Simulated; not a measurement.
# N: one candidate structure

Method: DFT PBE, scalar-relativistic, plane waves, PAW.

### 1 The starting structure

Symmetry: P6_3/mmc, No. 194, hexagonal system. The conventional cell has a = 4.167 Å, b = 4.167 Å, c = 7.006 Å, α = 90.00°, β = 90.00°, γ = 120.00°. N (site symmetry 3m) is surrounded by 1 N at 1.11 Å.

As a file:

```cif
data_structure
_symmetry_space_group_name_H-M 'P6_3/mmc'
_symmetry_Int_Tables_number 194
_cell_length_a 4.1672
_cell_length_b 4.1672
_cell_length_c 7.0060
_cell_angle_alpha 90.000
_cell_angle_beta 90.000
_cell_angle_gamma 120.000
_cell_volume 105.37
loop_
_atom_site_label
_atom_site_type_symbol
_atom_site_symmetry_multiplicity
_atom_site_Wyckoff_symbol
_atom_site_fract_x
_atom_site_fract_y
_atom_site_fract_z
_atom_site_occupancy
N1 N 4 f 0.33333 0.66667 0.32893 1
```

This is candidate A: structure listed in a database for this formula (P6_3/mmc, No. 194).

(A quick probe on a coarse mesh, which set the mesh and smearing, is not shown.)

### 3 Coarse relaxation (candidate A)

The input, input.yaml:

```yaml
crystal:
  lattice:
    - [4.1672328106, 0.0, 0.0]
    - [-2.0836164053, 3.6089294775, 0.0]
    - [0.0, 0.0, 7.00600351]
  atoms:
    - { symbol: "N", position: [0.33333333, 0.66666667, 0.32893004] }
    - { symbol: "N", position: [0.33333333, 0.66666667, 0.17106996] }
    - { symbol: "N", position: [0.66666667, 0.33333333, 0.82893004] }
    - { symbol: "N", position: [0.66666667, 0.33333333, 0.67106996] }
basis:
  ecutwfc: 420
kpoints:
  mp_grid: { grid: [6, 6, 4] }
hamiltonian:
  xc: pbe
scf:
  occupations: { method: gaussian, width: 0.1 }
  lower_state_search: "off"
output:
  forces: true
  stress: true
  eigenvalues: true
relax:
  adjacent_minimum: "off"
  f_tol: 0.04
  max_steps: 70
  cell: { stress_tol: 0.4 }
```

Q: Estimate wall time and peak memory on 1 thread of an Arm CPU, shared host.

About 7.9 s, with a peak of 0.33 GiB.
